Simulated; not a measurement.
# C2H8Al2Br2: Born-Oppenheimer dynamics

What does C2H8Al2Br2 do in its first 50 fs with a Nosé-Hoover thermostat, with the temperature set to 300 K?

Program: an electronic-structure code, Gaussian basis. Level of theory: PBE/6-31G* with D3(BJ) dispersion. These are calculated values, not measurements.

## (1) The geometry

The structure was relaxed beforehand with PBE0-D4 in a triple-zeta def2 set.

SMILES `[CH3][Al@H-]1[Br+][Al@@H-]([CH3])[Br+]1`, 14 atoms, charge 0, spin multiplicity 1.

Atoms are counted from 1 here; the program's logs count them from 0.

Bond lengths: C1–Al2 1.941 Å, C1–H7 1.094 Å, C1–H8 1.094 Å, C1–H9 1.093 Å, Al2–Br3 2.472 Å, Al2–Br6 2.472 Å, Al2–H10 1.577 Å, Br3–Al4 2.472 Å, Al4–C5 1.941 Å, Al4–Br6 2.472 Å, Al4–H11 1.577 Å, C5–H12 1.094 Å, C5–H13 1.094 Å, C5–H14 1.093 Å. Angles: Al2–C1–H7 110.9°, Al2–C1–H8 110.9°, Al2–C1–H9 111.8°, H7–C1–H8 107.5°, H7–C1–H9 107.8°, H8–C1–H9 107.8°, C1–Al2–Br3 108.3°, C1–Al2–Br6 108.3°, C1–Al2–H10 127.8°, Br3–Al2–Br6 92.9°, Br3–Al2–H10 106.9°, Br6–Al2–H10 106.9°, Al2–Br3–Al4 86.1°, Br3–Al4–C5 108.3°, Br3–Al4–Br6 92.9°, Br3–Al4–H11 106.9°, C5–Al4–Br6 108.4°, C5–Al4–H11 127.8° and more.

## (2) Dynamics

in.yaml reads:

```yaml
crystal:
  periodic: [false, false, false]
  atoms:
    - {symbol: C, position_ang: [1.576712, 0.349628, 1.894259]}
    - {symbol: Al, position_ang: [-0.319658, 0.746341, 1.775933]}
    - {symbol: Br, position_ang: [-0.720860, 2.011729, -0.309662]}
    - {symbol: Al, position_ang: [-1.476893, -0.137128, -1.270089]}
    - {symbol: C, position_ang: [-0.028026, -0.875002, -2.330242]}
    - {symbol: Br, position_ang: [-1.483638, -1.264127, 0.930358]}
    - {symbol: H, position_ang: [1.778927, -0.354393, 2.707246]}
    - {symbol: H, position_ang: [2.154105, 1.257433, 2.094197]}
    - {symbol: H, position_ang: [1.957394, -0.090799, 0.969219]}
    - {symbol: H, position_ang: [-1.245909, 1.380888, 2.882723]}
    - {symbol: H, position_ang: [-2.983936, 0.053856, -1.691892]}
    - {symbol: H, position_ang: [0.129363, -0.287076, -3.239634]}
    - {symbol: H, position_ang: [-0.251236, -1.901484, -2.636854]}
    - {symbol: H, position_ang: [0.913614, -0.889856, -1.775563]}
basis:
  gaussian: {orbitals: "6-31G*"}
hamiltonian: {xc: {name: PBE}, dispersion: d3bj}
md: {timestep: 1 fs, n_steps: 50, ensemble: nvt_nose_hoover, temperature: 300, initial_velocities: maxwell_boltzmann, seed: 362}
```

On the command line:

```
> dft run in.yaml --threads 4 --pin off --events-out ev --progress --plain --max-ram 11315MiB
```

What it wrote:

```text
Functional definition: PBE
  name "PBE"
  cite "Perdew, Burke & Ernzerhof, Phys. Rev. Lett. 77, 3865 (1996) doi:10.1103/PhysRevLett.77.3865"
  parent pbe
  parameter kappa = 0.804
  parameter beta = 0.06672455060314922
  exchange = pbe_x(kappa = kappa, mu = beta*pi^2/3)
  correlation = pbe_c(beta = beta)
1810 factors; their error is unknown
mean field evaluation 1: about -155432.8871 eV, gradient 7.6e1 eV
mean field evaluation 2: about -155408.9065 eV, gradient 1.1e2 eV
mean field evaluation 4: about -155446.6225 eV, gradient 5.9e0 eV
mean field evaluation 8: about -155446.6981 eV, gradient 9.8e-2 eV
mean field evaluation 16: about -155446.6372 eV, gradient 4.8e-5 eV
mean field -155446.63724137 eV, -5712.5585531054 hartree, gradient 4.8e-5 eV, S^2 0.000000; 0 other end points of the search recorded, 0 dependent functions left out
the calculation of the forces begins
reference -155446.63729130 eV, -5712.5585549401 hartree; 58, 58 occupied and 96, 96 virtual orbitals, 1810 factors
md step     0: t =     0.00 fs  T =   300.0 K  F+E_penalty+E_count = -155447.05602209 eV  E_kin = 0.465336 eV  conserved = -155446.59068609 eV  (26 SCF iters)
these checks for a lower state are left out or cut short: starts, cluster_reference, orbital_swaps, neighbouring_geometries, increment
1810 factors; their error is unknown
mean field -155446.60208138 eV, -5712.5572609994 hartree, gradient 1.8e-5 eV, S^2 0.000000; 0 other end points of the search recorded, 0 dependent functions left out
the calculation of the forces begins
reference -155446.60213134 eV, -5712.5572628355 hartree; 58, 58 occupied and 96, 96 virtual orbitals, 1810 factors
md step     1: t =     1.00 fs  T =   279.4 K  F+E_penalty+E_count = -155447.02056919 eV  E_kin = 0.433452 eV  conserved = -155446.58711794 eV  (28 SCF iters, 3 dispersion substeps)
these checks for a lower state are left out or cut short: starts, cluster_reference, orbital_swaps, neighbouring_geometries, increment
1810 factors; their error is unknown
mean field -155446.52321154 eV, -5712.5543625862 hartree, gradient 2.0e-5 eV, S^2 0.000000; 0 other end points of the search recorded, 0 dependent functions left out
the calculation of the forces begins
reference -155446.52326156 eV, -5712.5543644247 hartree; 58, 58 occupied and 96, 96 virtual orbitals, 1810 factors
md step     2: t =     2.00 fs  T =   231.8 K  F+E_penalty+E_count = -155446.94131862 eV  E_kin = 0.359506 eV  conserved = -155446.58182009 eV  (29 SCF iters, 3 dispersion substeps)
[... from here on, the SCF cycles and remarks between the steps are left out ...]
md step     3: t =     3.00 fs  T =   202.3 K  F+E_penalty+E_count = -155446.89478301 eV  E_kin = 0.313733 eV  conserved = -155446.58107801 eV  (28 SCF iters, 3 dispersion substeps)
md step     4: t =     4.00 fs  T =   201.0 K  F+E_penalty+E_count = -155446.89523887 eV  E_kin = 0.311784 eV  conserved = -155446.58352121 eV  (29 SCF iters, 3 dispersion substeps)
md step     5: t =     5.00 fs  T =   207.4 K  F+E_penalty+E_count = -155446.90718379 eV  E_kin = 0.321651 eV  conserved = -155446.58565948 eV  (29 SCF iters, 3 dispersion substeps)
md step     6: t =     6.00 fs  T =   199.9 K  F+E_penalty+E_count = -155446.89630950 eV  E_kin = 0.310119 eV  conserved = -155446.58639746 eV  (28 SCF iters, 3 dispersion substeps)
md step     7: t =     7.00 fs  T =   173.5 K  F+E_penalty+E_count = -155446.85334878 eV  E_kin = 0.269141 eV  conserved = -155446.58450767 eV  (29 SCF iters, 3 dispersion substeps)
md step     8: t =     8.00 fs  T =   148.8 K  F+E_penalty+E_count = -155446.81107403 eV  E_kin = 0.230866 eV  conserved = -155446.58060843 eV  (30 SCF iters, 3 dispersion substeps)
md step     9: t =     9.00 fs  T =   158.2 K  F+E_penalty+E_count = -155446.82568245 eV  E_kin = 0.245318 eV  conserved = -155446.58088490 eV  (29 SCF iters, 3 dispersion substeps)
md step    10: t =    10.00 fs  T =   196.2 K  F+E_penalty+E_count = -155446.89049651 eV  E_kin = 0.304288 eV  conserved = -155446.58689411 eV  (29 SCF iters, 3 dispersion substeps)
md step    11: t =    11.00 fs  T =   213.8 K  F+E_penalty+E_count = -155446.92057941 eV  E_kin = 0.331642 eV  conserved = -155446.58983506 eV  (29 SCF iters, 3 dispersion substeps)
md step    12: t =    12.00 fs  T =   185.9 K  F+E_penalty+E_count = -155446.87289804 eV  E_kin = 0.288297 eV  conserved = -155446.58572568 eV  (29 SCF iters, 3 dispersion substeps)
md step    13: t =    13.00 fs  T =   144.1 K  F+E_penalty+E_count = -155446.80345500 eV  E_kin = 0.223562 eV  conserved = -155446.58122370 eV  (30 SCF iters, 3 dispersion substeps)
md step    14: t =    14.00 fs  T =   127.3 K  F+E_penalty+E_count = -155446.77741447 eV  E_kin = 0.197416 eV  conserved = -155446.58152007 eV  (30 SCF iters, 3 dispersion substeps)
md step    15: t =    15.00 fs  T =   136.3 K  F+E_penalty+E_count = -155446.79353460 eV  E_kin = 0.211383 eV  conserved = -155446.58388376 eV  (29 SCF iters, 3 dispersion substeps)
md step    16: t =    16.00 fs  T =   149.7 K  F+E_penalty+E_count = -155446.81567581 eV  E_kin = 0.232154 eV  conserved = -155446.58550579 eV  (30 SCF iters, 3 dispersion substeps)
md step    17: t =    17.00 fs  T =   150.1 K  F+E_penalty+E_count = -155446.81658515 eV  E_kin = 0.232870 eV  conserved = -155446.58598744 eV  (29 SCF iters, 3 dispersion substeps)
md step    18: t =    18.00 fs  T =   134.9 K  F+E_penalty+E_count = -155446.79091282 eV  E_kin = 0.209260 eV  conserved = -155446.58422192 eV  (30 SCF iters, 3 dispersion substeps)
md step    19: t =    19.00 fs  T =   123.1 K  F+E_penalty+E_count = -155446.76898910 eV  E_kin = 0.190951 eV  conserved = -155446.58089766 eV  (29 SCF iters, 3 dispersion substeps)
md step    20: t =    20.00 fs  T =   141.7 K  F+E_penalty+E_count = -155446.79823783 eV  E_kin = 0.219851 eV  conserved = -155446.58156962 eV  (28 SCF iters, 3 dispersion substeps)
md step    21: t =    21.00 fs  T =   182.7 K  F+E_penalty+E_count = -155446.86671424 eV  E_kin = 0.283394 eV  conserved = -155446.58692683 eV  (28 SCF iters, 3 dispersion substeps)
md step    22: t =    22.00 fs  T =   203.1 K  F+E_penalty+E_count = -155446.89944657 eV  E_kin = 0.314973 eV  conserved = -155446.58860773 eV  (29 SCF iters, 3 dispersion substeps)
md step    23: t =    23.00 fs  T =   188.2 K  F+E_penalty+E_count = -155446.87151097 eV  E_kin = 0.291902 eV  conserved = -155446.58429937 eV  (29 SCF iters, 3 dispersion substeps)
md step    24: t =    24.00 fs  T =   170.3 K  F+E_penalty+E_count = -155446.84045234 eV  E_kin = 0.264129 eV  conserved = -155446.58154551 eV  (28 SCF iters, 3 dispersion substeps)
md step    25: t =    25.00 fs  T =   173.4 K  F+E_penalty+E_count = -155446.84644983 eV  E_kin = 0.269011 eV  conserved = -155446.58319499 eV  (30 SCF iters, 3 dispersion substeps)
md step    26: t =    26.00 fs  T =   186.5 K  F+E_penalty+E_count = -155446.86813540 eV  E_kin = 0.289307 eV  conserved = -155446.58516792 eV  (30 SCF iters, 3 dispersion substeps)
md step    27: t =    27.00 fs  T =   190.2 K  F+E_penalty+E_count = -155446.87395172 eV  E_kin = 0.295090 eV  conserved = -155446.58583613 eV  (28 SCF iters, 3 dispersion substeps)
md step    28: t =    28.00 fs  T =   176.2 K  F+E_penalty+E_count = -155446.85129928 eV  E_kin = 0.273310 eV  conserved = -155446.58560316 eV  (29 SCF iters, 3 dispersion substeps)
md step    29: t =    29.00 fs  T =   148.8 K  F+E_penalty+E_count = -155446.80622863 eV  E_kin = 0.230850 eV  conserved = -155446.58358267 eV  (28 SCF iters, 3 dispersion substeps)
md step    30: t =    30.00 fs  T =   129.3 K  F+E_penalty+E_count = -155446.77256348 eV  E_kin = 0.200610 eV  conserved = -155446.58068497 eV  (29 SCF iters, 3 dispersion substeps)
md step    31: t =    31.00 fs  T =   140.9 K  F+E_penalty+E_count = -155446.79123223 eV  E_kin = 0.218540 eV  conserved = -155446.58196176 eV  (29 SCF iters, 3 dispersion substeps)
md step    32: t =    32.00 fs  T =   170.8 K  F+E_penalty+E_count = -155446.84213388 eV  E_kin = 0.264910 eV  conserved = -155446.58714022 eV  (30 SCF iters, 3 dispersion substeps)
md step    33: t =    33.00 fs  T =   178.4 K  F+E_penalty+E_count = -155446.85395461 eV  E_kin = 0.276674 eV  conserved = -155446.58794771 eV  (29 SCF iters, 3 dispersion substeps)
md step    34: t =    34.00 fs  T =   157.2 K  F+E_penalty+E_count = -155446.81566086 eV  E_kin = 0.243846 eV  conserved = -155446.58322696 eV  (28 SCF iters, 3 dispersion substeps)
md step    35: t =    35.00 fs  T =   143.2 K  F+E_penalty+E_count = -155446.79130570 eV  E_kin = 0.222082 eV  conserved = -155446.58132603 eV  (28 SCF iters, 3 dispersion substeps)
md step    36: t =    36.00 fs  T =   153.4 K  F+E_penalty+E_count = -155446.80911585 eV  E_kin = 0.238015 eV  conserved = -155446.58391103 eV  (28 SCF iters, 3 dispersion substeps)
md step    37: t =    37.00 fs  T =   168.0 K  F+E_penalty+E_count = -155446.83288975 eV  E_kin = 0.260600 eV  conserved = -155446.58589389 eV  (29 SCF iters, 3 dispersion substeps)
md step    38: t =    38.00 fs  T =   166.1 K  F+E_penalty+E_count = -155446.82910530 eV  E_kin = 0.257680 eV  conserved = -155446.58587895 eV  (30 SCF iters, 3 dispersion substeps)
md step    39: t =    39.00 fs  T =   145.4 K  F+E_penalty+E_count = -155446.79489108 eV  E_kin = 0.225517 eV  conserved = -155446.58464457 eV  (29 SCF iters, 3 dispersion substeps)
md step    40: t =    40.00 fs  T =   119.6 K  F+E_penalty+E_count = -155446.75139103 eV  E_kin = 0.185444 eV  conserved = -155446.58193529 eV  (30 SCF iters, 3 dispersion substeps)
md step    41: t =    41.00 fs  T =   115.3 K  F+E_penalty+E_count = -155446.74187832 eV  E_kin = 0.178822 eV  conserved = -155446.57970388 eV  (30 SCF iters, 3 dispersion substeps)
md step    42: t =    42.00 fs  T =   149.3 K  F+E_penalty+E_count = -155446.79675171 eV  E_kin = 0.231512 eV  conserved = -155446.58265821 eV  (30 SCF iters, 3 dispersion substeps)
md step    43: t =    43.00 fs  T =   194.5 K  F+E_penalty+E_count = -155446.87174005 eV  E_kin = 0.301675 eV  conserved = -155446.58851428 eV  (29 SCF iters, 3 dispersion substeps)
md step    44: t =    44.00 fs  T =   204.6 K  F+E_penalty+E_count = -155446.88589831 eV  E_kin = 0.317293 eV  conserved = -155446.58827614 eV  (30 SCF iters, 3 dispersion substeps)
md step    45: t =    45.00 fs  T =   182.1 K  F+E_penalty+E_count = -155446.84377645 eV  E_kin = 0.282388 eV  conserved = -155446.58226543 eV  (29 SCF iters, 3 dispersion substeps)
md step    46: t =    46.00 fs  T =   173.3 K  F+E_penalty+E_count = -155446.82767833 eV  E_kin = 0.268757 eV  conserved = -155446.58093236 eV  (28 SCF iters, 3 dispersion substeps)
md step    47: t =    47.00 fs  T =   191.5 K  F+E_penalty+E_count = -155446.85860854 eV  E_kin = 0.297079 eV  conserved = -155446.58473071 eV  (28 SCF iters, 3 dispersion substeps)
md step    48: t =    48.00 fs  T =   206.9 K  F+E_penalty+E_count = -155446.88304317 eV  E_kin = 0.320957 eV  conserved = -155446.58661383 eV  (28 SCF iters, 3 dispersion substeps)
md step    49: t =    49.00 fs  T =   198.3 K  F+E_penalty+E_count = -155446.86737884 eV  E_kin = 0.307575 eV  conserved = -155446.58570363 eV  (28 SCF iters, 3 dispersion substeps)
these checks for a lower state are left out or cut short: starts, cluster_reference, orbital_swaps, neighbouring_geometries, increment
1810 factors; their error is unknown
mean field -155446.40231889 eV, -5712.5499198634 hartree, gradient 2.2e-5 eV, S^2 0.000000; 0 other end points of the search recorded, 0 dependent functions left out
the calculation of the forces begins
reference -155446.40236925 eV, -5712.5499217139 hartree; 58, 58 occupied and 96, 96 virtual orbitals, 1810 factors
1810 factors; their error is unknown
mean field evaluation 416: about -155446.3790 eV, gradient 6.2e0 eV
mean field -155446.40231889 eV, -5712.5499198634 hartree, gradient 2.2e-5 eV, S^2 0.000000; 1 other end points of the search recorded, 0 dependent functions left out
the calculation of the forces begins
reference -155446.40236925 eV, -5712.5499217139 hartree; 58, 58 occupied and 96, 96 virtual orbitals, 1810 factors
md step    50: t =    50.00 fs  T =   170.9 K  F+E_penalty+E_count = -155446.82153711 eV  E_kin = 0.265022 eV  conserved = -155446.58368715 eV  (30 SCF iters, 3 dispersion substeps)
Total energy: -155446.82158747 eV, -5712.5653276994 hartree
Atom 0 at     1.631592     0.375308     1.846871 Å, force    -0.208347    -0.448740     1.222247 eV/Å
Atom 1 at    -0.303494     0.706254     1.749378 Å, force     0.285708    -0.189587    -0.555649 eV/Å
Atom 2 at    -0.706202     2.067983    -0.348247 Å, force    -0.080531    -0.116310     0.180029 eV/Å
Atom 3 at    -1.519891    -0.078663    -1.301034 Å, force     0.095056     0.179855     0.572417 eV/Å
Atom 4 at     0.023011    -0.795158    -2.185964 Å, force     0.787018     0.954873    -1.380785 eV/Å
Atom 5 at    -1.509492    -1.349569     0.970819 Å, force    -0.054675     0.391042    -0.373913 eV/Å
Atom 6 at     1.874935     0.118361     2.929352 Å, force    -0.156235     0.229197    -0.836583 eV/Å
Atom 7 at     2.176337     1.312710     1.613646 Å, force     0.140408    -0.461518    -0.264808 eV/Å
Atom 8 at     1.912588    -0.526108     1.256604 Å, force     0.216734     0.631088    -0.075056 eV/Å
Atom 9 at    -1.268321     1.353160     2.772983 Å, force    -0.349781     0.258764     0.481476 eV/Å
Atom 10 at    -2.949542     0.214038    -1.881939 Å, force    -0.358813    -0.066353     0.046435 eV/Å
Atom 11 at     0.425048    -0.022169    -2.969424 Å, force    -0.653243    -1.250384     1.033991 eV/Å
Atom 12 at    -0.220137    -1.743023    -2.692850 Å, force     0.162246    -0.020075    -0.166060 eV/Å
Atom 13 at     0.845135    -0.973995    -1.483076 Å, force     0.174455    -0.091850     0.116260 eV/Å
Dipole moment:     0.257181    -0.111979    -0.063497 e Å
```

It took 2.5 min on 4 threads of Arm Neoverse V1, shared host; peak memory 0.28 GiB.

## (3) The trajectory

Every 4 steps, with energies from the start:

```
time (fs)  T (K)  potential (meV)  conserved (meV)  Al4–Br6 (Å)
      0.0    300              0.0             0.00        2.472
      4.0    201            160.8             7.17        2.487
      8.0    149            244.9            10.08        2.503
     12.0    186            183.1             4.96        2.522
     16.0    150            240.3             5.18        2.541
     20.0    142            257.8             9.12        2.561
     24.0    170            215.6             9.14        2.581
     28.0    176            204.7             5.08        2.598
     32.0    171            213.9             3.55        2.611
     36.0    153            246.9             6.78        2.618
     40.0    120            304.6             8.75        2.620
     44.0    205            170.1             2.41        2.617
     48.0    207            173.0             4.07        2.609
```

Positions (Å) and forces (eV/Å) at 50.0 fs:

```xyz
14

C     1.632    0.375    1.847   -0.208   -0.449    1.222
Al   -0.303    0.706    1.749    0.286   -0.190   -0.556
Br   -0.706    2.068   -0.348   -0.081   -0.116    0.180
Al   -1.520   -0.079   -1.301    0.095    0.180    0.572
C     0.023   -0.795   -2.186    0.787    0.955   -1.381
Br   -1.509   -1.350    0.971   -0.055    0.391   -0.374
H     1.875    0.118    2.929   -0.156    0.229   -0.837
H     2.176    1.313    1.614    0.140   -0.462   -0.265
H     1.913   -0.526    1.257    0.217    0.631   -0.075
H    -1.268    1.353    2.773   -0.350    0.259    0.481
H    -2.950    0.214   -1.882   -0.359   -0.066    0.046
H     0.425   -0.022   -2.969   -0.653   -1.250    1.034
H    -0.220   -1.743   -2.693    0.162   -0.020   -0.166
H     0.845   -0.974   -1.483    0.174   -0.092    0.116
```

## (4) What came out

```
                              quantity                          value
                                length             50 steps of 1.0 fs
     temperature, first and last frame                     300, 171 K
              temperature, second half  mean 167 K, from 115 to 207 K
                swing of the potential                        314 meV
largest change of the conserved energy                      10.98 meV
                      range of Al4–Br6               2.472 to 2.620 Å
```

What this shows: From 300 K at the start the temperature swings between 115 and 300 K: with 14 atoms it has no steady value yet; energy flows between kinetic and potential parts, and any thermostat adds or takes heat. The conserved energy moves by 10.98 meV, 3.5 % of the potential's swing. Al4–Br6 swings most, by 0.15 Å; no bond breaks. A run of 50 fs gives no averages.
